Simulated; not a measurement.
# FeRh3: one candidate structure, part 2 of 2

Where does FeRh3 go from the start given, structure listed in a database for this formula (P6_3/mmc, No. 194)?

DFT r2SCAN, scalar-relativistic, plane waves, PAW.

## (3) Full relaxation

Input file input.yaml:

```yaml
crystal:
  lattice:
    - [5.3534207119, 0.0, 0.0]
    - [-2.676710356, 4.6361983337, 0.0]
    - [0.0, 0.0, 4.31372423]
  atoms:
    - { symbol: Fe, position: [0.33333333, 0.66666667, 0.75], spin: 3.7 }
    - { symbol: Fe, position: [0.66666667, 0.33333333, 0.25], spin: 3.7 }
    - { symbol: Rh, position: [0.16779913, 0.33559826, 0.25], spin: 0.4 }
    - { symbol: Rh, position: [0.66440174, 0.83220087, 0.25], spin: 0.4 }
    - { symbol: Rh, position: [0.16779913, 0.83220087, 0.25], spin: 0.4 }
    - { symbol: Rh, position: [0.83220087, 0.66440174, 0.75], spin: 0.4 }
    - { symbol: Rh, position: [0.33559826, 0.16779913, 0.75], spin: 0.4 }
    - { symbol: Rh, position: [0.83220087, 0.16779913, 0.75], spin: 0.4 }
basis:
  ecutwfc: 500
kpoints:
  mp_grid: { grid: [12, 12, 10] }
hamiltonian:
  xc: r2scan
scf:
  occupations: { method: gaussian, width: 0.1 }
output:
  forces: true
  stress: true
  eigenvalues: true
  populations: true
magnetization:
  spin_polarized: true
relax:
  adjacent_minimum: "off"
  f_tol: 0.01
  max_steps: 80
  cell: { stress_tol: 0.05 }
```

The run is started by

```console
> dft run input.yaml --threads 4 --pin off --max-ram 10240MiB --backend cpu --events-out ev --progress --plain --runs-dir out
```

Output:

```text
Warning: RAYON_NUM_THREADS=4 ignored (pool sized by the plan → 4); use --threads N
[... 10 set-up lines as earlier in the session ...]
Crystal: 8 atoms, lattice volume = 107.065 Å³
Basis set: ecut = 500 eV, 2715 PW (Γ), exchange–correlation on 160×160×128 points (64 copies of the dense FFT grid, shifted against one another)
Bands: 87, of which v1, the nominal top of the filled ones, is band 67 counted from 1 (66 counted from 0)
[... 2 set-up lines as earlier in the session ...]
Magnetic group: BNS 194.263 (UNI 1493), of the structure as read, at distance tolerance 4.7e-5 Å
k-points: 114 of 1440
[... 8 set-up lines as earlier in the session ...]
Starting moments: Σ|m| = 9.8 μB on 8 of 8 sites
[... 2 set-up lines as earlier in the session ...]
SCF iter   1: F=—  HF=-47467.067041 eV  |F-HF|=—  |Δ(HF+E_count)|=         —  Δρ=5.42e-2 (↑4.79e-2 ↓5.42e-2)  dr2=9.77e0  dr2_τ=7.45e-2  dr2_m=1.23e-1  M=8.515 μB ∫|m|=8.771 μB  β_m=1.00  ethr=3.10e-3  ⟨swp⟩=5.4  Hψ=63383  notcnv=0  defer=198
Mixer restart at iter 1: flushing history
preconditioner: auto → Kerker (q_TF=auto, 2.832 Å⁻¹)  [metal: Δε(μ)=0.001 eV  Ē_g=8.705 eV  σ=0.100 eV  W_gap=0.00  n_scr=44 (ndim 8)  ℏωp=30.0 eV  f_vac=0.000  D(μ)=10.10/eV (n_scr^D=136)]
spin=Collinear: Kerker preconditioning applied to the charge; magnetization (m = ρ↑ − ρ↓) channel mixes plain (no charge-response kernel on spin).
SCF iter   2: F=—  HF=-47464.295008 eV  |F-HF|=—  |Δ(HF+E_count)|=    2.77e0  Δρ=3.24e-2 (↑2.94e-2 ↓3.24e-2)  dr2=3.70e0  dr2_τ=3.40e-2  dr2_m=9.04e-3  M=8.288 μB ∫|m|=8.886 μB  β_m=1.00  ethr=3.10e-3  ⟨swp⟩=2.4  Hψ=29983  notcnv=0  defer=2170  κ⁻¹=1.0e0(r=1)
SCF iter   3: F=—  HF=-47463.916500 eV  |F-HF|=—  |Δ(HF+E_count)|=   3.79e-1  Δρ=1.07e-2 (↑1.07e-2 ↓1.05e-2)  dr2=3.07e-1  dr2_τ=4.82e-3  dr2_m=4.61e-3  M=8.204 μB ∫|m|=9.042 μB  β_m=1.00  ethr=2.76e-3  ⟨swp⟩=2.2  Hψ=29645  notcnv=0  defer=2173  κ⁻¹=5.3e-2(r=2)
SCF iter   4: F=—  HF=-47464.068759 eV  |F-HF|=—  |Δ(HF+E_count)|=   1.52e-1  Δρ=6.63e-3 (↑6.63e-3 ↓6.49e-3)  dr2=7.01e-2  dr2_τ=2.86e-3  dr2_m=2.73e-4  M=8.281 μB ∫|m|=9.063 μB  β_m=1.00  ethr=2.29e-4  ⟨swp⟩=2.2  Hψ=32230  notcnv=0  defer=2167  κ⁻¹=5.4e-3(r=3)
SCF iter   5: F=—  HF=-47464.086047 eV  |F-HF|=—  |Δ(HF+E_count)|=         —  Δρ=3.33e-3 (↑3.30e-3 ↓3.33e-3)  dr2=1.78e-2  dr2_τ=5.17e-4  dr2_m=7.67e-4  M=8.392 μB ∫|m|=9.106 μB  β_m=1.00  ethr=5.23e-5  ⟨swp⟩=2.3  Hψ=33261  notcnv=0  defer=2165
Mixer restart at iter 5: flushing history
SCF iter   6: F=—  HF=-47464.092110 eV  |F-HF|=—  |Δ(HF+E_count)|=   6.06e-3  Δρ=2.51e-3 (↑2.51e-3 ↓2.50e-3)  dr2=1.10e-2  dr2_τ=3.19e-4  dr2_m=2.23e-4  M=8.414 μB ∫|m|=9.153 μB  β_m=1.00  ethr=1.33e-5  ⟨swp⟩=1.0  Hψ=19892  notcnv=0  defer=2165  κ⁻¹=1.0e0(r=1)
SCF iter   7: F=—  HF=-47464.099164 eV  |F-HF|=—  |Δ(HF+E_count)|=   7.05e-3  Δρ=6.69e-4 (↑4.80e-4 ↓6.69e-4)  dr2=4.62e-4  dr2_τ=2.11e-5  dr2_m=1.76e-4  M=8.482 μB ∫|m|=9.257 μB  β_m=1.00  ethr=8.20e-6  ⟨swp⟩=2.5  Hψ=34220  notcnv=0  defer=2165  κ⁻¹=1.2e-2(r=2)
SCF iter   8: F=—  HF=-47464.099860 eV  |F-HF|=—  |Δ(HF+E_count)|=   6.96e-4  Δρ=5.07e-4 (↑3.46e-4 ↓5.07e-4)  dr2=4.05e-4  dr2_τ=1.06e-5  dr2_m=7.12e-5  M=8.476 μB ∫|m|=9.242 μB  β_m=1.00  ethr=3.45e-7  ⟨swp⟩=2.1  Hψ=30451  notcnv=0  defer=2165  κ⁻¹=2.9e-3(r=3)
SCF iter   9: F=—  HF=-47464.100584 eV  |F-HF|=—  |Δ(HF+E_count)|=   7.23e-4  Δρ=2.91e-4 (↑1.88e-4 ↓2.91e-4)  dr2=2.52e-4  dr2_τ=1.36e-6  dr2_m=8.21e-6  M=8.461 μB ∫|m|=9.220 μB  β_m=1.00  ethr=3.02e-7  ⟨swp⟩=2.0  Hψ=34865  notcnv=0  defer=2165  κ⁻¹=5.0e-4(r=4)
SCF iter  10: F=—  HF=-47464.100668 eV  |F-HF|=—  |Δ(HF+E_count)|=   8.45e-5  Δρ=1.91e-4 (↑1.56e-4 ↓1.91e-4)  dr2=1.28e-4  dr2_τ=7.16e-7  dr2_m=3.43e-6  M=8.462 μB ∫|m|=9.221 μB  β_m=1.00  ethr=1.88e-7  ⟨swp⟩=1.5  Hψ=21841  notcnv=0  defer=2165  κ⁻¹=3.7e-4(r=5)
SCF iter  11: F=—  HF=-47464.100740 eV  |F-HF|=—  |Δ(HF+E_count)|=   7.17e-5  Δρ=1.12e-4 (↑8.00e-5 ↓1.12e-4)  dr2=1.44e-5  dr2_τ=4.18e-7  dr2_m=9.86e-7  M=8.475 μB ∫|m|=9.232 μB  β_m=1.00  ethr=9.57e-8  ⟨swp⟩=2.0  Hψ=35048  notcnv=0  defer=2165  κ⁻¹=1.1e-4(r=6)
SCF iter  12: F=—  HF=-47464.100749 eV  |F-HF|=—  |Δ(HF+E_count)|=   8.90e-6  Δρ=5.66e-5 (↑5.57e-5 ↓5.66e-5)  dr2=5.10e-6  dr2_τ=1.60e-7  dr2_m=3.22e-7  M=8.475 μB ∫|m|=9.231 μB  β_m=1.00  ethr=1.07e-8  ⟨swp⟩=2.0  Hψ=34926  notcnv=0  defer=2165  κ⁻¹=4.7e-5(r=7)
SCF iter  13: F=—  HF=-47464.100758 eV  |F-HF|=—  |Δ(HF+E_count)|=   9.36e-6  Δρ=4.85e-5 (↑2.28e-5 ↓4.85e-5)  dr2=4.47e-6  dr2_τ=3.67e-8  dr2_m=2.98e-7  M=8.471 μB ∫|m|=9.228 μB  β_m=1.00  ethr=3.80e-9  ⟨swp⟩=2.0  Hψ=35138  notcnv=0  defer=2165  κ⁻¹=1.3e-5(r=8)
SCF iter  14: F=—  HF=-47464.100760 eV  |F-HF|=—  |Δ(HF+E_count)|=   1.81e-6  Δρ=2.56e-5 (↑1.36e-5 ↓2.56e-5)  dr2=1.29e-6  dr2_τ=1.22e-8  dr2_m=1.02e-7  M=8.470 μB ∫|m|=9.227 μB  β_m=1.00  ethr=3.34e-9  ⟨swp⟩=2.0  Hψ=29227  notcnv=0  defer=2165  κ⁻¹=7.0e-6(r=8)
SCF iter  15: F=—  HF=-47464.100760 eV  |F-HF|=—  |Δ(HF+E_count)|=   5.55e-8  Δρ=1.08e-5 (↑8.79e-6 ↓1.08e-5)  dr2=2.32e-7  dr2_τ=2.65e-9  dr2_m=4.12e-9  M=8.471 μB ∫|m|=9.228 μB  β_m=1.00  ethr=9.65e-10  ⟨swp⟩=2.3  Hψ=28064  notcnv=0  defer=2165  κ⁻¹=1.0e-4(r=8)
SCF iter  16: F=—  HF=-47464.100760 eV  |F-HF|=—  |Δ(HF+E_count)|=   3.48e-7  Δρ=5.97e-6 (↑3.98e-6 ↓5.97e-6)  dr2=7.14e-8  dr2_τ=4.68e-10  dr2_m=6.56e-9  M=8.472 μB ∫|m|=9.229 μB  β_m=1.00  ethr=1.73e-10  ⟨swp⟩=2.0  Hψ=35131  notcnv=0  defer=2165  κ⁻¹=4.2e-5(r=8)
SCF iter  17: F=—  HF=-47464.100760 eV  |F-HF|=—  |Δ(HF+E_count)|=   4.33e-8  Δρ=3.85e-6 (↑2.56e-6 ↓3.85e-6)  dr2=2.31e-8  dr2_τ=3.41e-10  dr2_m=1.68e-9  M=8.472 μB ∫|m|=9.229 μB  β_m=1.00  ethr=5.33e-11  ⟨swp⟩=2.0  Hψ=35115  notcnv=0  defer=2165  κ⁻¹=2.8e-5(r=8)
SCF iter  18: F=—  HF=-47464.100760 eV  |F-HF|=—  |Δ(HF+E_count)|=   1.06e-8  Δρ=3.15e-6 (↑1.47e-6 ↓3.15e-6)  dr2=1.79e-8  dr2_τ=1.66e-10  dr2_m=1.06e-9  M=8.472 μB ∫|m|=9.229 μB  β_m=1.00  ethr=1.73e-11  ⟨swp⟩=2.0  Hψ=34642  notcnv=0  defer=2165  κ⁻¹=3.7e-6(r=8)
SCF iter  19: F=-47464.100760 eV  HF=-47464.100760 eV  |F-HF|=3.89e-9  |Δ(HF+E_count)|=   1.70e-9  Δρ=1.84e-6 (↑1.84e-6 ↓1.63e-6)  dr2=4.00e-9  dr2_τ=1.88e-10  dr2_m=1.83e-9  M=8.472 μB ∫|m|=9.229 μB  ethr=1.34e-11  ⟨swp⟩=7.7  Hψ=79791  notcnv=0
SCF 1 converged in 19 iterations: F = -47464.100760 eV  dr2 = 4.00e-9
relax step   1: F+E_penalty+E_count = -47464.10076031 eV  Δ(F+E_penalty+E_count) = +0.000e0 eV  max|allowed force component| = 4.881e-2 eV/Å  Δτ_max = 0.0000 Å  P = +2.412 GPa  Ω = 107.065 Å³  (19 SCF iters, dr2 threshold 1.00e-7 eV, accepted)
[... 23 lines left out ...]
relax step   2: F+E_penalty+E_count = -47464.10614389 eV  Δ(F+E_penalty+E_count) = -5.384e-3 eV  max|allowed force component| = 1.494e-2 eV/Å  Δτ_max = 0.0018 Å  P = -1.197 GPa  Ω = 108.672 Å³  energy of the carried Pulay correction = -8.068e-4 eV  (13 SCF iters, dr2 threshold 8.00e-7 eV, accepted)
[... 16 lines left out ...]
relax step   3: F+E_penalty+E_count = -47464.10847919 eV  Δ(F+E_penalty+E_count) = -2.335e-3 eV  max|allowed force component| = 6.651e-3 eV/Å  Δτ_max = 0.0002 Å  P = -0.030 GPa  Ω = 108.139 Å³  energy of the carried Pulay correction = -5.404e-4 eV  (12 SCF iters, dr2 threshold 8.00e-7 eV, accepted)
[... 19 lines left out ...]
relax step   4: F+E_penalty+E_count = -47464.10904257 eV  Δ(F+E_penalty+E_count) = -5.634e-4 eV  max|allowed force component| = 6.760e-3 eV/Å  Δτ_max = 0.0000 Å  P = -0.022 GPa  Ω = 108.139 Å³  stress off target by 3.44e-2 GPa  SCF on the basis re-selected at this cell (its energy is not comparable with the rows above)  (15 SCF iters)
basis re-selected at this cell: Δ(F+E_penalty+E_count) = -5.634e-4 eV, ΔP = +0.007 GPa vs the last step (what re-selecting the basis moved, of the pressure what is left beyond the Pulay correction that the steps carried, after the strain that the cell walked since its last selection, with what the two solves' SCF thresholds leave and, on support functions, any second-order correction that the steps lacked; it is no measure of the basis error at this ecutwfc). This SCF's stress stands 3.44e-2 GPa from its target on what of the cell is left free (relax.cell.stress_tol is 5.00e-2 GPa) and its largest allowed force component is 6.76e-3 eV/Å (relax.f_tol is 1.00e-2 eV/Å): within both
an SCF from ferrimagnetic starting moments (-3.70, 3.70, 0.40, 0.40, 0.40, 0.40, 0.40, 0.40 Bohr magnetons, atom by atom) was not made, so that it is not known whether that order lies lower: the deck asks for what bars it, or types moments that do (magnetization.spin_polarized, in the input reference, names some of the keys), or the run goes by scf.lower_state_search: light, the default, which as a rule tries one only behind a close that has lost an order of both signs, or on which an open d or half-filled 4f shell of a PAW file has lost a moment that was set nearer to Hund's than to what is left; or, under a Hubbard U, one that names an f shell that the input leaves bare beside given moments, or a larger moment for a shell of low spin that is given one. standard, with a start from the atoms, tries one behind each close (in a relaxation, ahead of its steps or at their end). To set out from that order, type those moments (crystal.atoms[].spin; where shells were raised to Hund's moment, beside crystal.symmetry.detect: false) under scf.lower_state_search: light. The bands of the close that named these starting moments, or of the one ahead of a search that led to it (under cold or Methfessel-Paxton smearing those of the Gaussian ahead of it) read a cost of +27.23 meV for the turn to them, carried on from a small turn (+27.23 by the pairs of d shells alone)
SCF converged after 15 iterations
Stability not checked: this state was not tested for a lower state beside it, because the mixer in use, unlike msr1, does not test its closes by its own steps (another_mixer; see scf.mixing.algorithm and scf.lower_state_search)
Magnetization: 8.5369 μB (71.2684 up, 62.7316 down)
Absolute magnetization: 9.2961 μB (∫|ρ↑−ρ↓|, with the PAW one-centre terms)
Spin contamination: 0.4789 ħ² per cell (⟨S²⟩ above its minimum at these occupations)
Per-site moments (μB) at R_I (Å): [(3.4008034651227734, 1.0961878397246574), (3.400803465122774, 1.0961878397246572), (0.33944069424581375, 1.0961878397246576), (0.33944069424581247, 1.0961878397246574), (0.33944069424581236, 1.0961878397246574), (0.33944069424581336, 1.0961878397246572), (0.33944069424581264, 1.0961878397246576), (0.33944069424581264, 1.0961878397246574)]
Free energy (F): -47464.109043 eV
Harris-Foulkes:  -47464.109043 eV  (|F-HF|=6.55e-11)
Internal energy: -47464.069344 eV  (E = F + TS)
E sigma→0 (E₀):  -47464.089193 eV
Entropy (-TS):   -0.039698 eV (-4.962 meV/atom)
Fermi energy:    20.742493 eV
--- Per-component energies (eV) ---
  E_band       = -1154.983841
  E_kinetic    = 4130.094243
  E_local      = -13825.298820  (includes V_loc(G=0)·N_el)
  E_nonlocal   = 2587.419759
  E_hartree    = 5158.079133
  E_xc         = -1525.049361
  E_vxc        = -2218.141389  (∫ρ·V_xc dr)
  E_paw        = -24387.379479  (= ΣΔE_a)
  E_vpaw       = -2297.122524  (= ΣTr[D̂ρ^β])
  E_aug_tail   = 0.004614  (compensation charges beyond the density's cutoff)
  E_vtau       = 151.902023  (kinetic-family band-sum trace: ∫τ·v_τ [+ j·A + Jᵃ·Aᵃ] dr)
  E_ewald      = -19599.140729
  E_core_change = -2.798706  (= ΣΔE_core)
  E_smearing   = -0.039698  (= −TS)
  E_closure    = 0.000000  (closes the sum)
  Σ components = -47464.109043   (vs F -47464.109043, Δ=0.00e0)
--- Forces (eV/Å), atoms counted from 1 ---
  atom   1  Fe    -0.00000000    -0.00000000     0.00000000
  atom   2  Fe     0.00000000     0.00000000     0.00000000
  atom   3  Rh     0.00000000    -0.00675985     0.00000000
  atom   4  Rh     0.00585421     0.00337993     0.00000000
  atom   5  Rh    -0.00585421     0.00337993     0.00000000
  atom   6  Rh    -0.00000000     0.00675985     0.00000000
  atom   7  Rh    -0.00585421    -0.00337993     0.00000000
  atom   8  Rh     0.00585421    -0.00337993     0.00000000
  max |Σ_I F_I| component: 6.94e-18 eV/Å
--- Stress (GPa, compression-positive) ---
       -0.034357       0.000000       0.000000
        0.000000      -0.034357       0.000000
        0.000000       0.000000       0.001232
  P = ⅓ Tr σ = -0.0225 GPa (-0.225 kbar)
--- Band table (eV; the first three rows and the last of 228) ---
  k-point 0 ↑: bands = ["-72.7243", "-72.7241", "-60.1767", "-60.0912", "-60.0912", "-60.0856", "-60.0466", "-60.0466", "-37.4065", "-37.4046", "-37.3895", "-37.3895", "-37.3876", "-37.3876", "-27.5813", "-27.5156", "-27.4489", "-27.3624", "-27.3624", "-27.3278", "-27.3278", "-27.3137", "-27.3137", "-27.1718", "-27.0454", "-27.0454", "-26.9746", "-26.9732", "-26.9732", "-26.9621", "-26.9578", "-26.9578", "12.5106", "14.5092", "14.6506", "14.7226", "14.7226", "15.0626", "15.0949", "15.2246", "15.2246", "15.2881", "15.2881", "16.7099", "16.7099", "17.1161", "17.2678", "17.2678", "17.4748", "17.5603", "17.6367", "17.6367", "17.9277", "17.9277", "17.9398", "18.1316", "18.1316", "18.3805", "18.4737", "18.4737", "18.5570", "18.5570", "20.1800", "20.1800", "20.3905", "20.3905", "20.5296", "20.5296", "20.5359", "20.5359", "21.4526", "21.5034", "21.7036", "21.7849", "22.9754", "23.7166", "23.7166", "25.0511", "25.8057", "25.8057", "28.8871", "30.8454", "31.0895", "31.0895", "31.4320", "31.8407", "31.8407"]
[... 3 lines left out ...]
--- Relaxed structure (3 steps of the walk, 3 accepted, 1 SCFs on fresh bases) ---
  F+E_penalty+E_count = -47464.10904257 eV   max|allowed force component| = 6.760e-3 eV/Å   (the final SCF, on the basis selected at the relaxed cell)
  cell:  # Å, volume = 108.1389 Å³
    - [5.370971445883521, 2.8962268060739908e-11, 9.409041231195241e-34]
    - [-2.6854857229668427, 4.651397715121487, -1.0032365555467846e-33]
    - [1.0497733115060098e-33, -4.957262859889491e-34, 4.328581526312496]
  atoms:
    - { symbol: Fe, position: [0.3333333333333333, 0.6666666666666665, 0.7499999999999997] }
    - { symbol: Fe, position: [0.6666666666666667, 0.3333333333333333, 0.24999999999999994] }
    - { symbol: Rh, position: [0.1675770723871069, 0.33515414477421374, 0.24999999999999994] }
    - { symbol: Rh, position: [0.6648458552257861, 0.832422927612893, 0.24999999999999994] }
    - { symbol: Rh, position: [0.167577072387107, 0.8324229276128929, 0.24999999999999994] }
    - { symbol: Rh, position: [0.8324229276128929, 0.6648458552257859, 0.7499999999999997] }
    - { symbol: Rh, position: [0.33515414477421385, 0.1675770723871069, 0.7499999999999997] }
    - { symbol: Rh, position: [0.832422927612893, 0.1675770723871069, 0.7499999999999997] }
--- Löwdin populations: 8 sites ---
  site symbol       q [e]    m [muB]
     0     Fe     15.2879     3.3616
     1     Fe     15.2879     3.3616
     2     Rh     17.0801     0.3304
     3     Rh     17.0801     0.3304
     4     Rh     17.0801     0.3304
     5     Rh     17.0801     0.3304
     6     Rh     17.0801     0.3304
     7     Rh     17.0801     0.3304
  spilling = 0.007041 (of n_electrons = 134.000000)
```

It took 13 min on 4 threads of AMD EPYC 7R43 (Zen 3), shared host; peak memory 2.2 GiB.

Relaxation path:

```csv
step,energy from step 1 (eV/cell),largest force component (eV/Å),pressure (GPa),volume (Å³)
1,0.0000,0.0488,2.41,107.06
2,-0.0054,0.0149,-1.20,108.67
3,-0.0077,0.0067,-0.03,108.14
4,-0.0083,0.0068,-0.02,108.14
```

Step 1 is the start. Step 4 repeats the geometry before it on a plane-wave basis chosen anew for that cell, so its energy need not be comparable with the rows above.

|  | before | after | change |
| --- | --- | --- | --- |
| a (Å) | 5.353 | 5.371 | +0.3 % |
| b (Å) | 5.353 | 5.371 | +0.3 % |
| c (Å) | 4.314 | 4.329 | +0.3 % |
| volume (Å³/atom) | 13.38 | 13.52 | +1.0 % |
| shortest distance (Å) | 2.647 | 2.657 | +0.4 % |
| space group (0.01 Å) | P6_3/mmc | P6_3/mmc | same |

The run keeps the 24 symmetry operations of the start, so it could not have lowered the symmetry.

By site:

| atom | moment in the atom's sphere (μB) | Löwdin electrons |
| --- | --- | --- |
| Fe1 | 3.40 | 15.29 |
| Fe2 | 3.40 | 15.29 |
| Rh3 | 0.34 | 17.08 |
| Rh4 | 0.34 | 17.08 |
| Rh5 | 0.34 | 17.08 |
| Rh6 | 0.34 | 17.08 |
| Rh7 | 0.34 | 17.08 |
| Rh8 | 0.34 | 17.08 |

The Löwdin counts miss 0.94 of the 134 electrons, which the atomic orbitals do not span, so they are no charges.

## (4) A run with other settings

Input file input.yaml:

```yaml
crystal:
  lattice:
    - [5.3709714459, 0.0, 0.0]
    - [-2.685485723, 4.6513977151, 0.0]
    - [0.0, 0.0, 4.3285815263]
  atoms:
    - { symbol: Fe, position: [0.3333333333, 0.6666666667, 0.75], spin: 3.7 }
    - { symbol: Fe, position: [0.6666666667, 0.3333333333, 0.25], spin: 3.7 }
    - { symbol: Rh, position: [0.1675770724, 0.3351541448, 0.25], spin: 0.4 }
    - { symbol: Rh, position: [0.6648458552, 0.8324229276, 0.25], spin: 0.4 }
    - { symbol: Rh, position: [0.1675770724, 0.8324229276, 0.25], spin: 0.4 }
    - { symbol: Rh, position: [0.8324229276, 0.6648458552, 0.75], spin: 0.4 }
    - { symbol: Rh, position: [0.3351541448, 0.1675770724, 0.75], spin: 0.4 }
    - { symbol: Rh, position: [0.8324229276, 0.1675770724, 0.75], spin: 0.4 }
basis:
  ecutwfc: "80 eV"
kpoints:
  mp_grid: { grid: [12, 12, 10] }
hamiltonian:
  xc: r2scan
scf:
  occupations: { method: gaussian, width: 0.1 }
  max_iter: 60
output:
  forces: true
  eigenvalues: true
  stress: true
magnetization:
  spin_polarized: true
```

The run is started by

```console
> dft run input.yaml --threads 4 --pin off --max-ram 10240MiB --backend cpu --events-out ev --progress --plain --runs-dir out
```

Output, shortened:

```text
Warning: basis.ecutwfc = 80 eV is below the records' recommended 500 eV, and the density's cutoff is lower with it unless basis.ecutrho_ratio is high enough to keep the records' density cutoff: compare with a run at a higher cutoff
Warning: RAYON_NUM_THREADS=4 ignored (pool sized by the plan → 4); use --threads N
[...]
[... 4 set-up lines as earlier in the session ...]
[...]
Crystal: 8 atoms, lattice volume = 108.139 Å³
[...]
WARN: the starting moments were not kept: the SCF closed with an absolute magnetisation of 1.2e-4 μB, where they sum to 9.8 μB in size (8 sites). That is at most 0.1 of that sum. Measured as dr2_m measures the in/out step, that magnetisation stands 6.7e-10 eV from none, at or under the [...]
Fermi energy:    34.660201 eV
[...]
--- Forces (eV/Å), atoms counted from 1 ---
  atom   1  Fe    -0.00000000    -0.00000000     0.00000000
  atom   2  Fe     0.00000000     0.00000000     0.00000000
  atom   3  Rh    -0.00000000     8.20266105     0.00000000
  atom   4  Rh    -7.10371285    -4.10133053     0.00000000
  atom   5  Rh     7.10371285    -4.10133053     0.00000000
  atom   6  Rh     0.00000000    -8.20266105     0.00000000
  atom   7  Rh     7.10371285     4.10133053     0.00000000
  atom   8  Rh    -7.10371285     4.10133053     0.00000000
[...]
--- Stress (GPa, compression-positive) ---
    -6633.576299      -0.000000       0.000000
       -0.000000   -6633.576299       0.000000
        0.000000       0.000000   -6674.241029
  P = ⅓ Tr σ = -6647.1312 GPa (-66471.312 kbar)
--- Band table (eV; the first three rows and the last of 228) ---
[...]
```

It took 95 s on 4 threads of AMD EPYC 7R43 (Zen 3), shared host; peak memory 0.67 GiB.

## (5) Can this result be trusted?

The program finished normally, with warnings (cutoff below recommended, seeded moment not kept, stability check not made). It gives a pressure of -6647 GPa and a largest force of 8.2 eV/Å, far from the sound run.

Look at the input: basis.ecutwfc is 80 eV. The cutoff lies far under what these potentials need. The potentials' recommended cutoff is 500 eV.

To undo it: set basis.ecutwfc to 500.

| run | ending | energy change | pressure (GPa) | gap (eV) | abs. moment (μB) | force (eV/Å) | cycles | time |
| --- | --- | --- | --- | --- | --- | --- | --- | --- |
| step 3 | converged | 0 | 0.0 | 0.00 | 9.30 | 0.01 | - | 13 min |
| altered | converged | +440.36 eV/atom | -6647.1 | 0.00 | 0.00 | 8.20 | 30 | 95 s |

Changing the cutoff moves the energy by +440.36 eV/atom, and the pressure goes from 0.0 to -6647.1 GPa, the absolute moment goes from 9.30 to 0.00 μB and the largest force goes from 0.01 to 8.20 eV/Å. The lower cutoff gives the higher energy: the smaller basis describes the state less well. The log warns that the cutoff is under what these potentials recommend, so the shift is basis error.

## (6) Results

This closing draws on all 2 parts. Changes of volume or cell count from the first structure of part 1.

Formation energies count from the elements, computed with the same settings in runs not shown here.

```
                          quantity                                                                       value
                              cell  a = 5.371 Å, b = 5.371 Å, c = 4.329 Å, α = 90.00°, β = 90.00°, γ = 120.00°
                       space group                                                          P6_3/mmc (No. 194)
                            volume                                                               13.52 Å³/atom
                   gap on the mesh                                                                none (metal)
formation energy from the elements                                                              -0.083 eV/atom
                    largest moment                                                                     3.40 μB
```

The space group stayed P6_3/mmc, and from the first guess the volume went from 13.38 to 13.52 Å³/atom. With -0.08 eV/atom it lies under the elements, which doesn't yet make it stable against other compounds of them. Other magnetic orders or occupations could lie lower; they were not searched in full.
